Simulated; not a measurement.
**Cd: energy and stress against strain**

Aim: for Cd, strain the cell along the Voigt pattern (0, 0, 0, 0, 1, 0).

Method: DFT PBEsol, scalar-relativistic, plane waves, PAW.

1 further run of the same task is left out (set aside as unsound or not needed).

### Step 1. The structure to begin with

Symmetry: R-3m, No. 166, trigonal system. Conventional cell: a = 3.216 Å, b = 3.216 Å, c = 7.348 Å, α = 90.00°, β = 90.00°, γ = 120.00°. Around Cd (site symmetry -3m) lie 12 Cd at 3.07 to 3.22 Å.

As a file:

```xyz
1
Lattice="1.6080 0.9284 2.4493 -1.6080 0.9284 2.4493 0.0000 -1.8568 2.4493" Properties=species:S:1:pos:R:3 pbc="T T T"
Cd    0.0000    0.0000    0.0000
```

Source of the structure: the Materials Project (structure only).

### Step 2. Probe: one point at the start

Input file input.yaml:

```yaml
crystal:
  lattice:
    - [1.6080291515, 0.9283960635, 2.44928741]
    - [-1.6080291515, 0.9283960635, 2.44928741]
    - [0.0, -1.856792127, 2.44928741]
  atoms:
    - { symbol: Cd, position: [0.0, 0.0, 0.0] }
basis:
  ecutwfc: 420
kpoints:
  mp_grid: { grid: [9, 9, 9] }
hamiltonian:
  xc: pbesol
scf:
  occupations: { method: gaussian, width: 0.1 }
output:
  forces: true
  stress: true
  eigenvalues: true
```

What it wrote (excerpt; [...] marks lines left out):

```text
[...]
SCF converged after 6 iterations
Free energy (F): -8184.038890 eV
[...]
E sigma→0 (E₀):  -8184.038351 eV
Entropy (-TS):   -0.001080 eV (-1.080 meV/atom)
Fermi energy:    14.185169 eV
[...]
--- Forces (eV/Å), atoms counted from 1 ---
  atom   1  Cd    -0.00000000     0.00000000    -0.00000000
[...]
--- Stress (GPa, compression-positive) ---
       -1.784338      -0.000000      -0.000000
       -0.000000      -1.784338       0.000000
       -0.000000       0.000000      -2.356169
  P = ⅓ Tr σ = -1.9749 GPa (-19.749 kbar)
--- Band table (eV; the first three rows and the last of 85) ---
  k-point 0: bands = ["-88.6534", "-49.7172", "-49.7172", "-49.7108", "5.0109", "5.0109", "5.2092", "5.4152", "5.5790", "5.5790", "27.0168", "28.0148", "28.0148", "30.6559"]
[...]
```

It took 1.5 s on 1 thread of an Arm CPU, shared host; peak memory 0.27 GiB.

No relaxation comes first: the listed cell is the starting point.

### Step 3. The undisturbed cell

input.yaml, as its differences from that of step 2:

```diff
@@ -10,3 +10,3 @@
 kpoints:
-  mp_grid: { grid: [9, 9, 9] }
+  mp_grid: { grid: [18, 18, 18] }
 hamiltonian:
@@ -14,3 +14,3 @@
 scf:
-  occupations: { method: gaussian, width: 0.1 }
+  occupations: { method: gaussian, width: 0.15 }
 output:
```

What it wrote (excerpt; [...] marks lines left out):

```text
Warning: RAYON_NUM_THREADS=1 ignored (pool sized by the plan → 1); use --threads N
[...]
Pseudopotentials: kind: paw
Pseudopotential: Cd, paw, valence charge 20, recommended cutoff 420 eV (normal), Cd.paw
Functional definition: PBEsol
[...]
Crystal: 1 atoms, lattice volume = 21.939 Å³
Basis set: ecut = 420 eV, 435 PW (Γ), exchange–correlation on 48×48×48 points (8 copies of the dense FFT grid, shifted against one another)
Bands: 14, of which v1, the nominal top of the filled ones, is band 10 counted from 1 (9 counted from 0)
Symmetry: 12 space group operations
Space group: R-3m (ITA 166), of the structure as read, at distance tolerance 2.8e-5 Å
k-points: 580 of 5832
[...]
SCF iter   1: F=—  HF=-8184.045277 eV  |F-HF|=—  |Δ(HF+E_count)|=         —  Δρ=5.79e-3  dr2=6.16e-3  ethr=1.77e-3  ⟨swp⟩=5.0  Hψ=40253  notcnv=0
[...]
SCF iter   6: F=-8184.043222 eV  HF=-8184.043222 eV  |F-HF|=1.27e-11  |Δ(HF+E_count)|=  1.65e-10  Δρ=3.84e-7  dr2=1.94e-11  ethr=1.66e-12  ⟨swp⟩=1.1  Hψ=24502  notcnv=0
[...]
SCF converged after 6 iterations
Free energy (F): -8184.043222 eV
[...]
E sigma→0 (E₀):  -8184.041288 eV
Entropy (-TS):   -0.003867 eV (-3.867 meV/atom)
Fermi energy:    14.114041 eV
[...]
--- Forces (eV/Å), atoms counted from 1 ---
  atom   1  Cd     0.00000000     0.00000000     0.00000000
[...]
--- Stress (GPa, compression-positive) ---
       -2.132659      -0.000000      -0.000000
       -0.000000      -2.132659       0.000000
       -0.000000       0.000000      -2.525815
  P = ⅓ Tr σ = -2.2637 GPa (-22.637 kbar)
--- Band table (eV; the first three rows and the last of 580) ---
  k-point 0: bands = ["-88.6590", "-49.7229", "-49.7229", "-49.7167", "5.0058", "5.0058", "5.2041", "5.4133", "5.5740", "5.5740", "27.0147", "28.0140", "28.0140", "30.6551"]
[...]
```

Run time: 8.3 s. Hardware: 1 thread of an Arm CPU, shared host; peak memory 0.42 GiB.

Reference values: F = -8184.0432 eV; pressure -2.26 GPa; largest force 0.000 eV/Å; gap on the mesh none (metal).

### Step 4. Next: energy and stress against strain

The cell is strained by ε times the Voigt pattern (0, 0, 0, 0, 1, 0) (xx, yy, zz, yz, xz, xy; engineering shear), with fractional coordinates fixed (clamped ions). The stress on the pattern is the sum of the stress components weighted by it, tension positive.

### Step 5. ε = -0.1000

input.yaml, as its differences from that of step 3:

```diff
@@ -2,5 +2,5 @@
   lattice:
-    - [1.6080291515, 0.9283960635, 2.44928741]
-    - [-1.6080291515, 0.9283960635, 2.44928741]
-    - [0.0, -1.856792127, 2.44928741]
+    - [1.485564781, 0.9283960635, 2.3688859524]
+    - [-1.730493522, 0.9283960635, 2.5296888676]
+    - [-0.1224643705, -1.856792127, 2.44928741]
   atoms:
```

What it wrote (excerpt; [...] marks lines left out):

```text
Warning: RAYON_NUM_THREADS=1 ignored (pool sized by the plan → 1); use --threads N
[...]
[... 3 set-up lines as earlier in the session ...]
[...]
Crystal: 1 atoms, lattice volume = 21.884 Å³
Basis set: ecut = 420 eV, 433 PW (Γ), exchange–correlation on 40×48×48 points (8 copies of the dense FFT grid, shifted against one another)
Bands: 14, of which v1, the nominal top of the filled ones, is band 10 counted from 1 (9 counted from 0)
Symmetry: 2 space group operations
Space group: P-1 (ITA 2), of the structure as read, at distance tolerance 2.8e-5 Å
k-points: 2920 of 5832
[...]
SCF iter   1: F=—  HF=-8184.037640 eV  |F-HF|=—  |Δ(HF+E_count)|=         —  Δρ=5.84e-3  dr2=6.28e-3  ethr=1.77e-3  ⟨swp⟩=5.0  Hψ=202049  notcnv=0
[...]
SCF iter   6: F=-8184.035541 eV  HF=-8184.035541 eV  |F-HF|=1.09e-11  |Δ(HF+E_count)|=  1.79e-10  Δρ=3.65e-7  dr2=1.75e-11  ethr=2.03e-12  ⟨swp⟩=1.1  Hψ=123373  notcnv=0
[...]
SCF converged after 6 iterations
Free energy (F): -8184.035541 eV
[...]
E sigma→0 (E₀):  -8184.033500 eV
Entropy (-TS):   -0.004083 eV (-4.083 meV/atom)
Fermi energy:    14.189449 eV
[...]
--- Forces (eV/Å), atoms counted from 1 ---
  atom   1  Cd     0.00000000     0.00000000     0.00000000
[...]
--- Stress (GPa, compression-positive) ---
       -2.046160      -0.792255       1.320328
       -0.792255      -1.777067       0.464375
        1.320328       0.464375      -1.784260
  P = ⅓ Tr σ = -1.8692 GPa (-18.692 kbar)
--- Band table (eV; the first three rows and the last of 2920) ---
  k-point 0: bands = ["-88.6250", "-49.6918", "-49.6847", "-49.6803", "4.8846", "5.0466", "5.3524", "5.4519", "5.5233", "5.7115", "26.5039", "27.6757", "29.1157", "30.8861"]
[...]
```

Run time: 41 s. Hardware: 1 thread of an Arm CPU, shared host; peak memory 0.98 GiB.

### Step 6. ε = 0.0750

input.yaml, as its differences from that of step 5:

```diff
@@ -2,5 +2,5 @@
   lattice:
-    - [1.485564781, 0.9283960635, 2.3688859524]
-    - [-1.730493522, 0.9283960635, 2.5296888676]
-    - [-0.1224643705, -1.856792127, 2.44928741]
+    - [1.6998774294, 0.9283960635, 2.5095885032]
+    - [-1.5161808736, 0.9283960635, 2.3889863168]
+    - [0.0918482779, -1.856792127, 2.44928741]
   atoms:
```

What it wrote (excerpt; [...] marks lines left out):

```text
Warning: RAYON_NUM_THREADS=1 ignored (pool sized by the plan → 1); use --threads N
[...]
[... 3 set-up lines as earlier in the session ...]
[...]
Crystal: 1 atoms, lattice volume = 21.908 Å³
Basis set: ecut = 420 eV, 427 PW (Γ), exchange–correlation on 48×40×48 points (8 copies of the dense FFT grid, shifted against one another)
Bands: 14, of which v1, the nominal top of the filled ones, is band 10 counted from 1 (9 counted from 0)
[... 2 set-up lines as earlier in the session ...]
k-points: 2920 of 5832
[...]
SCF iter   1: F=—  HF=-8184.041198 eV  |F-HF|=—  |Δ(HF+E_count)|=         —  Δρ=5.82e-3  dr2=6.24e-3  ethr=1.77e-3  ⟨swp⟩=5.0  Hψ=202094  notcnv=0
[...]
SCF iter   6: F=-8184.039112 eV  HF=-8184.039112 eV  |F-HF|=9.09e-12  |Δ(HF+E_count)|=  1.59e-10  Δρ=3.73e-7  dr2=1.83e-11  ethr=1.85e-12  ⟨swp⟩=1.1  Hψ=123382  notcnv=0
[...]
SCF converged after 6 iterations
Free energy (F): -8184.039112 eV
[...]
E sigma→0 (E₀):  -8184.037111 eV
Entropy (-TS):   -0.004003 eV (-4.003 meV/atom)
Fermi energy:    14.159525 eV
[...]
--- Forces (eV/Å), atoms counted from 1 ---
  atom   1  Cd     0.00000000     0.00000000     0.00000000
[...]
--- Stress (GPa, compression-positive) ---
       -2.110941       0.651057      -0.935876
        0.651057      -1.929752       0.262383
       -0.935876       0.262383      -2.123061
  P = ⅓ Tr σ = -2.0546 GPa (-20.546 kbar)
--- Band table (eV; the first three rows and the last of 2920) ---
  k-point 0: bands = ["-88.6402", "-49.7064", "-49.7010", "-49.6965", "4.9234", "5.0316", "5.2984", "5.4347", "5.5273", "5.6691", "26.6924", "27.6909", "28.8056", "30.7833"]
[...]
```

It took 41 s on 1 thread of an Arm CPU, shared host; peak memory 0.98 GiB.

### Step 7. At ε = -0.0500

input.yaml, as its differences from that of step 6:

```diff
@@ -2,5 +2,5 @@
   lattice:
-    - [1.6998774294, 0.9283960635, 2.5095885032]
-    - [-1.5161808736, 0.9283960635, 2.3889863168]
-    - [0.0918482779, -1.856792127, 2.44928741]
+    - [1.5467969663, 0.9283960635, 2.4090866812]
+    - [-1.6692613368, 0.9283960635, 2.4894881388]
+    - [-0.0612321853, -1.856792127, 2.44928741]
   atoms:
```

What it wrote (excerpt; [...] marks lines left out):

```text
Warning: RAYON_NUM_THREADS=1 ignored (pool sized by the plan → 1); use --threads N
[...]
[... 3 set-up lines as earlier in the session ...]
[...]
Crystal: 1 atoms, lattice volume = 21.925 Å³
Basis set: ecut = 420 eV, 427 PW (Γ), exchange–correlation on 48×48×48 points (8 copies of the dense FFT grid, shifted against one another)
Bands: 14, of which v1, the nominal top of the filled ones, is band 10 counted from 1 (9 counted from 0)
[... 2 set-up lines as earlier in the session ...]
k-points: 2920 of 5832
[...]
SCF iter   1: F=—  HF=-8184.043486 eV  |F-HF|=—  |Δ(HF+E_count)|=         —  Δρ=5.80e-3  dr2=6.20e-3  ethr=1.77e-3  ⟨swp⟩=5.0  Hψ=202133  notcnv=0
[...]
SCF iter   6: F=-8184.041416 eV  HF=-8184.041416 eV  |F-HF|=1.18e-11  |Δ(HF+E_count)|=  1.78e-10  Δρ=3.82e-7  dr2=1.91e-11  ethr=1.71e-12  ⟨swp⟩=1.1  Hψ=123315  notcnv=0
[...]
SCF converged after 6 iterations
Free energy (F): -8184.041416 eV
[...]
E sigma→0 (E₀):  -8184.039431 eV
Entropy (-TS):   -0.003969 eV (-3.969 meV/atom)
Fermi energy:    14.138921 eV
[...]
--- Forces (eV/Å), atoms counted from 1 ---
  atom   1  Cd     0.00000000     0.00000000     0.00000000
[...]
--- Stress (GPa, compression-positive) ---
       -2.152630      -0.429900       0.566738
       -0.429900      -2.010362       0.116258
        0.566738       0.116258      -2.365986
  P = ⅓ Tr σ = -2.1763 GPa (-21.763 kbar)
--- Band table (eV; the first three rows and the last of 2920) ---
  k-point 0: bands = ["-88.6508", "-49.7164", "-49.7125", "-49.7079", "4.9594", "5.0208", "5.2518", "5.4227", "5.5373", "5.6319", "26.8578", "27.7404", "28.5107", "30.7117"]
[...]
```

It took 41 s on 1 thread of an Arm CPU, shared host; peak memory 1 GiB.

### Step 8. ε = 0.0250

input.yaml, as its differences from that of step 7:

```diff
@@ -2,5 +2,5 @@
   lattice:
-    - [1.5467969663, 0.9283960635, 2.4090866812]
-    - [-1.6692613368, 0.9283960635, 2.4894881388]
-    - [-0.0612321853, -1.856792127, 2.44928741]
+    - [1.6386452441, 0.9283960635, 2.4693877744]
+    - [-1.5774130589, 0.9283960635, 2.4291870456]
+    - [0.0306160926, -1.856792127, 2.44928741]
   atoms:
```

What it wrote (excerpt; [...] marks lines left out):

```text
Warning: RAYON_NUM_THREADS=1 ignored (pool sized by the plan → 1); use --threads N
[...]
[... 3 set-up lines as earlier in the session ...]
[...]
Crystal: 1 atoms, lattice volume = 21.936 Å³
Basis set: ecut = 420 eV, 429 PW (Γ), exchange–correlation on 48×48×48 points (8 copies of the dense FFT grid, shifted against one another)
Bands: 14, of which v1, the nominal top of the filled ones, is band 10 counted from 1 (9 counted from 0)
[... 2 set-up lines as earlier in the session ...]
k-points: 2920 of 5832
[...]
SCF iter   1: F=—  HF=-8184.044808 eV  |F-HF|=—  |Δ(HF+E_count)|=         —  Δρ=5.79e-3  dr2=6.17e-3  ethr=1.77e-3  ⟨swp⟩=5.0  Hψ=202362  notcnv=0
[...]
SCF iter   6: F=-8184.042748 eV  HF=-8184.042748 eV  |F-HF|=7.28e-12  |Δ(HF+E_count)|=  1.58e-10  Δρ=3.85e-7  dr2=1.94e-11  ethr=1.70e-12  ⟨swp⟩=1.1  Hψ=123341  notcnv=0
[...]
SCF converged after 6 iterations
Free energy (F): -8184.042748 eV
[...]
E sigma→0 (E₀):  -8184.040806 eV
Entropy (-TS):   -0.003886 eV (-3.886 meV/atom)
Fermi energy:    14.122815 eV
[...]
--- Forces (eV/Å), atoms counted from 1 ---
  atom   1  Cd     0.00000000     0.00000000     0.00000000
[...]
--- Stress (GPa, compression-positive) ---
       -2.152801       0.156751      -0.299823
        0.156751      -2.086112       0.015898
       -0.299823       0.015898      -2.495343
  P = ⅓ Tr σ = -2.2448 GPa (-22.448 kbar)
--- Band table (eV; the first three rows and the last of 2920) ---
  k-point 0: bands = ["-88.6570", "-49.7219", "-49.7198", "-49.7145", "4.9887", "5.0134", "5.2175", "5.4156", "5.5530", "5.6002", "26.9734", "27.8440", "28.2420", "30.6691"]
[...]
```

Wall time 41 s (1 thread of an Arm CPU, shared host); peak memory 1 GiB.

### Step 9. All points together

Collected from the runs (energy zero: the undisturbed cell):

```csv
ε,ΔE (meV/atom),stress on the pattern (GPa),pressure (GPa)
-0.1000,7.7,-1.32,-1.9
-0.0500,1.8,-0.57,-2.2
0.0000,0.0,0.00,-2.3
0.0250,0.5,0.30,-2.2
0.0750,4.1,0.94,-2.1
```

### Step 10. Outcome

```
                                                              quantity   value
slope of the stress at ε = 0, from the points at -0.0500, 0 and 0.0250  12 GPa
```

**Reading.** The slope of the stress at zero strain, 12 GPa, estimates C55 with clamped ions in this Cartesian frame. The step is wide, so higher orders mix in. The reference stands under -2.3 GPa, so this is no zero-stress constant. The undisturbed cell stays the lowest of the sampled points.
